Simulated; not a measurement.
# GaC+ (triplet): one geometry, many settings, part 2 of 2

Gaussian basis; the settings change from run to run. The steps go on from the part before.

## 6. CCSD on UHF/def2-mTZVP

The input, in.yaml:

```yaml
crystal:
  periodic: [false, false, false]
  atoms:
    - {symbol: C, position_ang: [0.000000, 0.000000, 0.000000]}
    - {symbol: Ga, position_ang: [0.000000, 0.000000, 2.001600]}
basis:
  gaussian: {orbitals: def2-mTZVP}
total_charge: 1
magnetization: {spin_polarized: true, initial_magnetization: 2}
correlation: {method: ccsd, electrons: outside_noble_gas}
```

Run with:

```
> dft run in.yaml --threads 1 --pin off --events-out ev --progress --plain --max-ram 2393MiB
```

The program printed:

```text
Functional definition: HF
  name "HF"
  cite "Fock, Z. Phys. 61, 126 (1930) doi:10.1007/BF01340294"
  parent pbe
  exchange = exact_x
  correlation = 0
502 factors; integrals over basis functions are off by at most 8.8e-4 eV
mean field evaluation 1: about -53349.2083 eV, gradient 2.0e1 eV
mean field evaluation 2: about -53349.2164 eV, gradient 2.0e1 eV
mean field evaluation 4: about -53352.6785 eV, gradient 3.0e0 eV
mean field evaluation 8: about -53353.0841 eV, gradient 1.3e0 eV
mean field evaluation 16: about -53353.4174 eV, gradient 9.1e-3 eV
mean field evaluation 32: about -53353.4174 eV, gradient 5.4e-3 eV
mean field evaluation 64: about -53352.5926 eV, gradient 8.4e-1 eV
mean field evaluation 96: about -53352.2493 eV, gradient 2.8e0 eV
mean field evaluation 128: about -53352.6747 eV, gradient 4.7e-1 eV
mean field evaluation 160: about -53352.6837 eV, gradient 2.7e0 eV
mean field evaluation 192: about -53352.8186 eV, gradient 1.0e-1 eV
mean field evaluation 224: about -53352.8169 eV, gradient 1.6e-1 eV
mean field evaluation 256: about -53352.7793 eV, gradient 1.8e-1 eV
mean field evaluation 288: about -53348.8340 eV, gradient 8.0e0 eV
mean field evaluation 320: about -53350.8635 eV, gradient 2.4e-1 eV
mean field evaluation 352: about -53351.2791 eV, gradient 3.8e0 eV
mean field evaluation 384: about -53353.4058 eV, gradient 4.5e-1 eV
mean field evaluation 416: about -53352.7790 eV, gradient 3.4e-2 eV
mean field evaluation 448: about -53350.8649 eV, gradient 2.9e-3 eV
mean field evaluation 480: about -53348.1404 eV, gradient 1.3e-3 eV
mean field evaluation 512: about -53349.4629 eV, gradient 2.6e0 eV
mean field evaluation 544: about -53349.5533 eV, gradient 9.7e-4 eV
mean field evaluation 576: about -53345.7782 eV, gradient 5.4e0 eV
mean field evaluation 608: about -53346.9922 eV, gradient 2.1e-3 eV
mean field evaluation 640: about -53352.5887 eV, gradient 2.8e0 eV
mean field evaluation 672: about -53344.7592 eV, gradient 1.3e1 eV
mean field evaluation 704: about -53345.4172 eV, gradient 8.6e-3 eV
mean field evaluation 736: about -53352.4703 eV, gradient 3.1e0 eV
mean field evaluation 768: about -53352.4689 eV, gradient 3.1e0 eV
mean field evaluation 800: about -53352.4665 eV, gradient 3.1e0 eV
mean field evaluation 832: about -53349.5520 eV, gradient 6.4e-2 eV
mean field -53353.41736115 eV, -1960.7019237769 hartree, gradient 2.9e-6 eV, S^2 2.640551; 14 other end points of the search recorded, 0 dependent functions left out
determinant -53353.41736115 eV, -1960.7019237769 hartree, with singles and doubles -53356.48778813 eV, -1960.8147598873 hartree
determinant -53352.81759968 eV, -1960.6798829497 hartree, with singles and doubles -53356.24132463 eV, -1960.8057025208 hartree
determinant -53352.80022244 eV, -1960.6792443479 hartree, with singles and doubles -53356.35518241 eV, -1960.8098867169 hartree
determinant -53352.77908230 eV, -1960.6784674619 hartree, with singles and doubles -53356.17207945 eV, -1960.8031578073 hartree
determinant -53350.86494592 eV, -1960.6081242474 hartree, with singles and doubles -53354.11912558 eV, -1960.7277131443 hartree
determinant -53353.41736115 eV, -1960.7019237769 hartree, with singles and doubles -53356.56509037 eV, -1960.8176006924 hartree
determinant -53352.81759968 eV, -1960.6798829497 hartree, with singles and doubles -53356.13682685 eV, -1960.8018622983 hartree
determinant -53352.80022244 eV, -1960.6792443479 hartree, with singles and doubles -53356.54429175 eV, -1960.8168363571 hartree
determinant -53352.77908230 eV, -1960.6784674619 hartree, with singles and doubles -53356.15838010 eV, -1960.8026543656 hartree
15 core orbitals not correlated: weight in the atoms' cores, before any rotation towards them, 0.996 or more for the frozen orbitals, at most 0.004 for the correlated occupied ones
reference -53353.41736115 eV, -1960.7019237769 hartree; 4, 2 occupied and 36, 38 virtual orbitals, 502 factors
second order -2.26938967 eV of doubles, -0.00000000 eV of singles
cycle   1  -3.14772875 eV  change    4.8e-7 eV  update   1.8e-6
WARN: the results are in doubt because among natural orbitals full CI differs from the method by -0.125 eV
Total energy: -53356.56508989 eV, -1960.8176006748 hartree
In doubt: among natural orbitals full CI differs from the method by -0.125 eV
```

Run time: 27 s. Hardware: 1 thread of Arm Neoverse N1, shared host.

From the report: ⟨S²⟩ of the determinant 2.641 (pure triplet: 2.00); correlation -3.1477 eV; T1 0.082; largest double amplitude 0.17. The determinant is far from a pure spin state, so its energy mixes those of several spin states (harmless only where they are near-degenerate, as at dissociation). The program marks this result as in doubt; its last lines say why.

## 7. HF/def2-mTZVP

The input, in.yaml:

```yaml
crystal:
  periodic: [false, false, false]
  atoms:
    - {symbol: C, position_ang: [0.000000, 0.000000, 0.000000]}
    - {symbol: Ga, position_ang: [0.000000, 0.000000, 2.001600]}
basis:
  gaussian: {orbitals: def2-mTZVP}
total_charge: 1
magnetization: {spin_polarized: false, initial_magnetization: 2}
hamiltonian: {xc: hf, pseudopotentials: {relativity: none}}
scf: {lower_state_search: light}
output: {forces: true, orbitals: {seedname: orbitals}}
```

Same command.

The program printed:

```text
Functional definition: HF
  name "HF"
  cite "Fock, Z. Phys. 61, 126 (1930) doi:10.1007/BF01340294"
  parent pbe
  exchange = exact_x
  correlation = 0
502 factors; integrals over basis functions are off by at most 8.8e-4 eV
mean field evaluation 1: about -53349.4446 eV, gradient 2.5e1 eV
mean field evaluation 2: about -53349.4512 eV, gradient 2.5e1 eV
mean field evaluation 4: about -53351.5555 eV, gradient 1.1e1 eV
mean field evaluation 8: about -53352.6744 eV, gradient 1.5e-1 eV
mean field evaluation 16: about -53352.6750 eV, gradient 4.7e-1 eV
mean field evaluation 32: about -53352.6767 eV, gradient 3.6e-6 eV
mean field evaluation 64: about -53352.5519 eV, gradient 1.7e-1 eV
mean field evaluation 96: about -53352.5806 eV, gradient 2.4e-1 eV
mean field evaluation 128: about -53352.4773 eV, gradient 1.0e0 eV
mean field -53352.67667620 eV, -1960.6747041073 hartree, gradient 3.6e-6 eV, S^2 2.000000; 6 other end points of the search recorded, 0 dependent functions left out
the calculation of the forces begins
reference -53352.67667620 eV, -1960.6747041073 hartree; 19, 17 occupied and 36, 38 virtual orbitals, 502 factors
Total energy: -53352.67667620 eV, -1960.6747041073 hartree
Atom 0 at     0.000000     0.000000     0.000000 Å, force    -0.000000     0.000000    -2.563541 eV/Å
Atom 1 at     0.000000     0.000000     2.001600 Å, force     0.000000    -0.000000     2.563541 eV/Å
Dipole moment:     0.085858    -0.000000     0.105140 e Å
```

Run time: 3.5 s. Hardware: 1 thread of Arm Neoverse N1, shared host.

## 8. CASSCF(6,7)/6-31G*

The input, in.yaml:

```yaml
crystal:
  periodic: [false, false, false]
  atoms:
    - {symbol: C, position_ang: [0.000000, 0.000000, 0.000000]}
    - {symbol: Ga, position_ang: [0.000000, 0.000000, 2.001600]}
basis:
  gaussian: {orbitals: "6-31G*"}
total_charge: 1
magnetization: {spin_polarized: false, initial_magnetization: 2}
correlation: {active_space: {window: {electrons: 6, orbitals: 7}, states: [{multiplicity: 3, weights: [0.5, 1, 1, 1]}, {multiplicity: 5, weights: [1]}], root: 3}}
```

Same command.

The program printed:

```text
Functional definition: HF
  name "HF"
  cite "Fock, Z. Phys. 61, 126 (1930) doi:10.1007/BF01340294"
  parent pbe
  exchange = exact_x
  correlation = 0
787 factors; integrals over basis functions are off by at most 1.9e-7 eV
mean field evaluation 1: about -53342.3596 eV, gradient 2.1e1 eV
mean field evaluation 2: about -53342.3875 eV, gradient 2.1e1 eV
mean field evaluation 4: about -53344.4205 eV, gradient 5.3e0 eV
mean field evaluation 8: about -53344.8622 eV, gradient 3.2e-1 eV
mean field evaluation 16: about -53344.8638 eV, gradient 4.6e-1 eV
mean field evaluation 32: about -53344.8648 eV, gradient 1.7e-1 eV
mean field evaluation 64: about -53344.7096 eV, gradient 1.6e-6 eV
mean field evaluation 96: about -53331.1131 eV, gradient 2.9e1 eV
mean field evaluation 128: about -53337.6472 eV, gradient 8.6e0 eV
mean field evaluation 160: about -53344.6987 eV, gradient 1.2e0 eV
mean field evaluation 192: about -53344.8637 eV, gradient 2.1e-5 eV
mean field -53344.86500836 eV, -1960.3876306091 hartree, gradient 6.2e-6 eV, S^2 2.000000; 14 other end points of the search recorded, 0 dependent functions left out
reference -53344.86500836 eV, -1960.3876306091 hartree; 19, 17 occupied and 31, 33 virtual orbitals, 787 factors
state -53346.69023025 eV, -1960.4547062764 hartree
state -53346.13235058 eV, -1960.4342045765 hartree
state -53346.01088852 eV, -1960.4297409282 hartree
state -53343.44937641 eV, -1960.3356070945 hartree
state -53345.52500915 eV, -1960.4118851909 hartree
Total energy: -53343.44937641 eV, -1960.3356070945 hartree
```

It took 31 s on 1 thread of Arm Neoverse N1, shared host.

From the report: 1,225 determinants; active occupations (of the averaged states) 1.95, 1.52, 0.94, 0.89, 0.58, 0.09, 0.03.

## 9. CISD/x2c-TZVPPall

The input, in.yaml:

```yaml
crystal:
  periodic: [false, false, false]
  atoms:
    - {symbol: C, position_ang: [0.000000, 0.000000, 0.000000]}
    - {symbol: Ga, position_ang: [0.000000, 0.000000, 2.001600]}
basis:
  gaussian: {orbitals: x2c-TZVPPall}
total_charge: 1
magnetization: {spin_polarized: false, initial_magnetization: 2}
correlation: {active_space: {ras: {orbitals: [7, 2, 60], electrons: 16, max_holes: 2, max_particles: 2}, fixed_orbitals: true}}
```

Same command.

The program printed:

```text
Functional definition: HF
  name "HF"
  cite "Fock, Z. Phys. 61, 126 (1930) doi:10.1007/BF01340294"
  parent pbe
  exchange = exact_x
  correlation = 0
519 factors; integrals over basis functions are off by at most 1.3e-3 eV
mean field evaluation 1: about -53865.9144 eV, gradient 2.5e1 eV
mean field evaluation 2: about -53865.9658 eV, gradient 2.5e1 eV
mean field evaluation 4: about -53868.0076 eV, gradient 1.1e1 eV
mean field evaluation 8: about -53868.9992 eV, gradient 8.5e-1 eV
mean field evaluation 16: about -53869.0076 eV, gradient 1.3e-6 eV
mean field evaluation 32: about -53869.0076 eV, gradient 2.3e-2 eV
mean field evaluation 64: about -53869.0068 eV, gradient 3.7e-1 eV
mean field evaluation 96: about -53868.8581 eV, gradient 9.6e-7 eV
mean field evaluation 128: about -53869.0076 eV, gradient 8.8e-3 eV
mean field evaluation 160: about -53869.0059 eV, gradient 1.0e-1 eV
mean field evaluation 192: about -53868.8581 eV, gradient 6.0e-6 eV
mean field -53869.00763532 eV, -1979.6495168734 hartree, gradient 1.7e-8 eV, S^2 2.000000; 13 other end points of the search recorded, 0 dependent functions left out
reference -53869.00763532 eV, -1979.6495168734 hartree; 19, 17 occupied and 60, 62 virtual orbitals, 519 factors
state -53876.43819680 eV, -1979.9225849710 hartree
Total energy: -53876.43819680 eV, -1979.9225849710 hartree
Relativity: scalar
```

Run time: 88 s. Hardware: 1 thread of Arm Neoverse N1, shared host; peak memory 0.52 GiB.

From the report: 752,850 determinants.

## 10. CCSD on UHF/def2-SVP

The input, in.yaml:

```yaml
crystal:
  periodic: [false, false, false]
  atoms:
    - {symbol: C, position_ang: [0.000000, 0.000000, 0.000000]}
    - {symbol: Ga, position_ang: [0.000000, 0.000000, 2.001600]}
basis:
  gaussian: {orbitals: def2-SVP}
total_charge: 1
magnetization: {spin_polarized: true, initial_magnetization: 2}
correlation: {method: ccsd, electrons: all}
```

Same command.

The program printed:

```text
Functional definition: HF
  name "HF"
  cite "Fock, Z. Phys. 61, 126 (1930) doi:10.1007/BF01340294"
  parent pbe
  exchange = exact_x
  correlation = 0
463 factors; integrals over basis functions are off by at most 1.1e-3 eV
mean field evaluation 1: about -53341.4442 eV, gradient 1.8e1 eV
mean field evaluation 2: about -53341.4879 eV, gradient 1.8e1 eV
mean field evaluation 4: about -53344.6794 eV, gradient 2.7e0 eV
mean field evaluation 8: about -53345.0681 eV, gradient 1.5e0 eV
mean field evaluation 16: about -53345.4869 eV, gradient 5.4e-5 eV
mean field evaluation 32: about -53345.4869 eV, gradient 6.4e-5 eV
mean field evaluation 64: about -53344.5577 eV, gradient 8.8e-1 eV
mean field evaluation 96: about -53344.6638 eV, gradient 3.8e-1 eV
mean field evaluation 128: about -53344.6184 eV, gradient 4.5e-1 eV
mean field evaluation 160: about -53345.3660 eV, gradient 1.5e0 eV
mean field evaluation 192: about -53344.8016 eV, gradient 2.3e-1 eV
mean field evaluation 224: about -53344.8022 eV, gradient 2.0e-1 eV
mean field evaluation 256: about -53344.7364 eV, gradient 8.2e-4 eV
mean field evaluation 288: about -53344.5359 eV, gradient 2.5e0 eV
mean field evaluation 320: about -53344.8030 eV, gradient 5.2e-4 eV
mean field evaluation 352: about -53344.8030 eV, gradient 2.0e-3 eV
mean field evaluation 384: about -53344.8029 eV, gradient 2.5e-2 eV
mean field evaluation 416: about -53344.7351 eV, gradient 1.5e-1 eV
mean field evaluation 448: about -53340.8599 eV, gradient 7.7e0 eV
mean field evaluation 480: about -53340.8629 eV, gradient 7.6e0 eV
mean field evaluation 512: about -53337.2603 eV, gradient 9.9e0 eV
mean field evaluation 544: about -53344.1836 eV, gradient 3.1e0 eV
mean field evaluation 576: about -53344.5458 eV, gradient 7.1e-1 eV
mean field evaluation 608: about -53344.1863 eV, gradient 3.0e0 eV
mean field evaluation 640: about -53343.0060 eV, gradient 9.0e-2 eV
mean field evaluation 672: about -53341.6410 eV, gradient 9.2e-1 eV
mean field evaluation 704: about -53341.6894 eV, gradient 8.0e-2 eV
mean field evaluation 736: about -53343.2936 eV, gradient 3.6e0 eV
mean field evaluation 768: about -53344.3021 eV, gradient 2.3e0 eV
mean field evaluation 800: about -53344.9039 eV, gradient 5.0e0 eV
mean field evaluation 832: about -53344.7161 eV, gradient 5.2e-1 eV
mean field evaluation 864: about -53343.0000 eV, gradient 4.7e-1 eV
mean field evaluation 896: about -53342.2061 eV, gradient 9.1e0 eV
mean field evaluation 928: about -53340.0791 eV, gradient 5.5e-2 eV
mean field evaluation 960: about -53341.5924 eV, gradient 2.2e0 eV
mean field evaluation 992: about -53341.7425 eV, gradient 4.0e0 eV
mean field evaluation 1024: about -53341.2067 eV, gradient 1.8e0 eV
mean field evaluation 1056: about -53344.7364 eV, gradient 4.4e-4 eV
mean field evaluation 1088: about -53343.0062 eV, gradient 1.1e-2 eV
mean field evaluation 1120: about -53343.0062 eV, gradient 3.4e-4 eV
mean field evaluation 1152: about -53344.6491 eV, gradient 3.7e-1 eV
mean field evaluation 1184: about -53344.7571 eV, gradient 1.2e0 eV
mean field evaluation 1216: about -53344.6539 eV, gradient 4.1e-1 eV
mean field evaluation 1248: about -53340.5820 eV, gradient 2.2e0 eV
mean field evaluation 1280: about -53340.9915 eV, gradient 1.8e0 eV
mean field -53345.48686513 eV, -1960.4104834240 hartree, gradient 2.4e-6 eV, S^2 2.681746; 14 other end points of the search recorded, 0 dependent functions left out
determinant -53345.48686513 eV, -1960.4104834240 hartree, with singles and doubles -53352.82528847 eV, -1960.6801655072 hartree
determinant -53344.80304843 eV, -1960.3853536238 hartree, with singles and doubles -53352.51263413 eV, -1960.6686756723 hartree
determinant -53344.76718230 eV, -1960.3840355675 hartree, with singles and doubles -53352.65629270 eV, -1960.6739550274 hartree
determinant -53344.73644831 eV, -1960.3829061144 hartree, with singles and doubles -53352.44142421 eV, -1960.6660587560 hartree
determinant -53343.00615665 eV, -1960.3193190687 hartree, with singles and doubles -53350.40611740 eV, -1960.5912626105 hartree
determinant -53345.48686513 eV, -1960.4104834240 hartree, with singles and doubles -53352.87279283 eV, -1960.6819112603 hartree
determinant -53344.80304843 eV, -1960.3853536238 hartree, with singles and doubles -53352.76682280 eV, -1960.6780169338 hartree
determinant -53344.76718230 eV, -1960.3840355675 hartree, with singles and doubles -53352.86089838 eV, -1960.6814741476 hartree
determinant -53344.73644831 eV, -1960.3829061144 hartree, with singles and doubles -53352.44267567 eV, -1960.6661047465 hartree
reference -53345.48686513 eV, -1960.4104834240 hartree; 19, 17 occupied and 27, 29 virtual orbitals, 463 factors
second order -7.05744984 eV of doubles, -0.00000000 eV of singles
cycle   1  -7.38592833 eV  change   -6.3e-7 eV  update   2.9e-6
Total energy: -53352.87279346 eV, -1960.6819112836 hartree
```

It took 93 s on 1 thread of Arm Neoverse N1, shared host.

From the report: ⟨S²⟩ of the determinant 2.682 (pure triplet: 2.00); correlation -7.3859 eV; T1 0.034; largest double amplitude 0.17. The determinant is far from a pure spin state, so its energy mixes those of several spin states (harmless only where they are near-degenerate, as at dissociation).

## 11. The runs in one table

 † marks a result that the program doubts.

```tsv
level	correlated	functions	energy (eV)	time
MRCISD+Q(relaxed)(4,3)/6-31G* (excited root 1 of an average, beside a point charge)	outside noble gas	50	-53343.8118	9 s
MP2 on UHF/cc-pVDZ	outside noble gas	41	-53354.5754	6.5 s
BCCD(T) on ROHF/6-31G	outside noble gas	38	-53346.4176	8 s
CCSD on ROHF/6-31G	valence	38	-53350.5200	9.5 s
CCSD on UHF/def2-mTZVP †	outside noble gas	55	-53356.5651	27 s
HF/def2-mTZVP		55	-53352.6767	3.5 s
CASSCF(6,7)/6-31G* (excited root 3 of an average)		50	-53343.4494	31 s
CISD/x2c-TZVPPall	valence	79	-53876.4382	88 s
CCSD on UHF/def2-SVP	all	46	-53352.8728	93 s
```

## 12. Outcome

The summary covers parts 1 to 2.

| quantity | value |
| --- | --- |
| runs | 9 |
| quickest | HF/def2-mTZVP, 3.5 s |
| slowest | CCSD on UHF/def2-SVP, 93 s |

Total energies in different bases, with other cores or another treatment of relativity can't be set against each other. CCSD on UHF/def2-SVP took 27 times as long as HF/def2-mTZVP; the jobs differ in more than the method.
